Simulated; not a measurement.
**LuP (Fm-3m): scan of the energy under strain from a Python script**

What does a strain cost in LuP (Fm-3m)? The task is a scan of the energy under strain, for LuP (Fm-3m).

Program: an electronic-structure code through its Python package. Level of theory: DFT PBEsol, plane waves, PAW. These are calculated values, not measurements.

### Step 1. The system

It takes space group Fm-3m (No. 225, cubic). The conventional cell has a = 5.524 Å, b = 5.524 Å, c = 5.524 Å, α = 90.00°, β = 90.00°, γ = 90.00°. Lu (site symmetry m-3m) has 6 P at 2.76 Å as nearest neighbours. P (site symmetry m-3m) is surrounded by 6 Lu at 2.76 Å.

The script holds or builds the structure itself.

### Step 2. The script

Input file run_strain.py:

```python
"""Energy of LuP under biaxial strain, ions carried with the cell."""

import logging
import sys
import warnings

import dft as az
import matplotlib.pyplot as plt
import numpy as np

logging.basicConfig(stream=sys.stdout, format="[%(levelname)s] %(message)s")
logger = logging.getLogger("run")
logger.setLevel(logging.INFO)

VECTORS = np.array([
    [0.0, 2.761857, 2.761857],
    [2.761857, 0.0, 2.761857],
    [2.761857, 2.761857, 0.0],
])
SITES = [
    ("Lu", (0.0, 0.0, 0.0)),
    ("P", (0.5, 0.5, 0.5)),
]


def build(cell):
    crystal = az.Crystal(lattice=az.Lattice.of(cell))
    for symbol, position in SITES:
        crystal = crystal.atom(symbol, position)
    return crystal


def main() -> None:
    warnings.simplefilter("ignore", az.DeckWarning)

    # clamped ions: the fractional positions stay as typed
    values = np.linspace(-0.02, 0.02, 7)
    energies = []
    for d in values:
        strain = np.diag([d, d, 0])
        cell = VECTORS @ (np.eye(3) + strain)
        calc = (
            build(cell).calculation()
            .functional("PBEsol")
            .basis(450)
            .occupations(az.OccupationsMethod.GAUSSIAN, width=0.15)
            .kpoints(11, 11, 11)
            .stress()
        )
        report = calc.run(threads=1).report
        energies.append(report["free_energy_ev"] / len(SITES))
        s = report["stress_gpa"]
        logger.info(f"d = {d:+.4f}  stress xx yy zz xy (GPa, compression positive): {s[0][0]:8.3f} {s[1][1]:8.3f} {s[2][2]:8.3f} {s[0][1]:8.3f}")
    energies = np.array(energies)

    for value, e in zip(values, energies):
        logger.info(f"strain {value:7.3f}   E - Emin = {1000 * (e - energies.min()):9.3f} meV/atom")
    plt.figure(figsize=(4.5, 3))
    plt.plot(values, 1000 * (energies - energies.min()), "o-")
    plt.xlabel("strain")
    plt.ylabel("meV/atom")
    plt.tight_layout()
    plt.savefig("strain.png", dpi=100)
    curvature = 2 * np.polyfit(values, energies, 3)[1]
    volume = abs(np.linalg.det(VECTORS)) / len(SITES)
    logger.info(f"d2E/dd2 over the volume: {curvature / volume * 160.21766:.1f} GPa")


if __name__ == "__main__":
    main()
```

### Step 3. The input behind the calls

The engine receives this input (first run):

```yaml
crystal:
  lattice:
    - [0.0, 2.70661986, 2.761857]
    - [2.70661986, 0.0, 2.761857]
    - [2.70661986, 2.70661986, 0.0]
  atoms:
    - { symbol: Lu, position: [0.0, 0.0, 0.0] }
    - { symbol: P, position: [0.5, 0.5, 0.5] }
basis:
  ecutwfc: 450.0
kpoints:
  mp_grid:
    grid: [11, 11, 11]
hamiltonian:
  xc: pbesol
scf:
  occupations:
    method: gaussian
    width: 0.15
output:
  stress: true
```

### Step 4. Running it

The run is started by

```
python run_strain.py
```

The log of the run:

```text
[INFO] d = -0.0200  stress xx yy zz xy (GPa, compression positive):    1.319    1.319   -2.837    0.000
[INFO] d = -0.0133  stress xx yy zz xy (GPa, compression positive):   -0.480   -0.480   -3.111    0.000
[INFO] d = -0.0067  stress xx yy zz xy (GPa, compression positive):   -2.139   -2.139   -3.387    0.000
[INFO] d = +0.0000  stress xx yy zz xy (GPa, compression positive):   -3.666   -3.666   -3.666   -0.000
[INFO] d = +0.0067  stress xx yy zz xy (GPa, compression positive):   -5.071   -5.071   -3.946    0.000
[INFO] d = +0.0133  stress xx yy zz xy (GPa, compression positive):   -6.361   -6.361   -4.227    0.000
[INFO] d = +0.0200  stress xx yy zz xy (GPa, compression positive):   -7.545   -7.545   -4.507    0.000
[INFO] strain  -0.020   E - Emin =     0.700 meV/atom
[INFO] strain  -0.013   E - Emin =     0.000 meV/atom
[INFO] strain  -0.007   E - Emin =     2.295 meV/atom
[INFO] strain   0.000   E - Emin =     7.385 meV/atom
[INFO] strain   0.007   E - Emin =    15.088 meV/atom
[INFO] strain   0.013   E - Emin =    25.227 meV/atom
[INFO] strain   0.020   E - Emin =    37.638 meV/atom
[INFO] d2E/dd2 over the volume: 448.2 GPa
```

It took 34 s on 1 thread of Arm Neoverse V2, shared host; peak memory 0.49 GiB.

### Step 5. Inputs of later runs

The engine's inputs for some of the other runs:

Run 3, against run 1:

```diff
@@ -3,3 +3,3 @@
-    - [0.0, 2.70661986, 2.761857]
-    - [2.70661986, 0.0, 2.761857]
-    - [2.70661986, 2.70661986, 0.0]
+    - [0.0, 2.74344462, 2.761857]
+    - [2.74344462, 0.0, 2.761857]
+    - [2.74344462, 2.74344462, 0.0]
```

Run 5, against run 1:

```diff
@@ -3,3 +3,3 @@
-    - [0.0, 2.70661986, 2.761857]
-    - [2.70661986, 0.0, 2.761857]
-    - [2.70661986, 2.70661986, 0.0]
+    - [0.0, 2.78026938, 2.761857]
+    - [2.78026938, 0.0, 2.761857]
+    - [2.78026938, 2.78026938, 0.0]
```

Run 7, against run 1:

```diff
@@ -3,3 +3,3 @@
-    - [0.0, 2.70661986, 2.761857]
-    - [2.70661986, 0.0, 2.761857]
-    - [2.70661986, 2.70661986, 0.0]
+    - [0.0, 2.81709414, 2.761857]
+    - [2.81709414, 0.0, 2.761857]
+    - [2.81709414, 2.81709414, 0.0]
```

Lines on the test bed's own set-up are left out of the output.

### Step 6. The runs side by side

One row for each of the 7 runs:

```csv
run,strain,energy from run 2 (meV/atom),pressure (GPa),SCF cycles,CPU time (s)
1,-0.020,0.70,-0.07,7,5.1
2,-0.013,0.00,-1.36,7,4.9
3,-0.007,2.30,-2.55,7,4.8
4,0.000,7.39,-3.67,6,2
5,0.007,15.09,-4.70,8,5.3
6,0.013,25.23,-5.65,8,5.1
7,0.020,37.64,-6.53,7,4.6
```

Energies are free energies F = E - TS of the smeared occupations. 

### Step 7. Summary of results

```
                  quantity           value
curvature under the strain       448.2 GPa
             runs compared               7
           range of energy  37.64 meV/atom
      lowest point, strain          -0.013
```

**Reading.** Against the unstrained cell the energy per atom changes by -6.68 meV at one end of the scan and +30.25 meV at the other, and its second derivative over the volume is 448.2 GPa. The curvature belongs to this strain pattern and to the cell's stress; it equals a single elastic constant only for simple patterns. In a metal a curvature from energy changes of a few meV or less hangs on mesh and smearing, in size and even in sign. The structure comes from a database of computed cells and needn't be a stable or known phase. The ions keep their fractional positions (clamped ions).
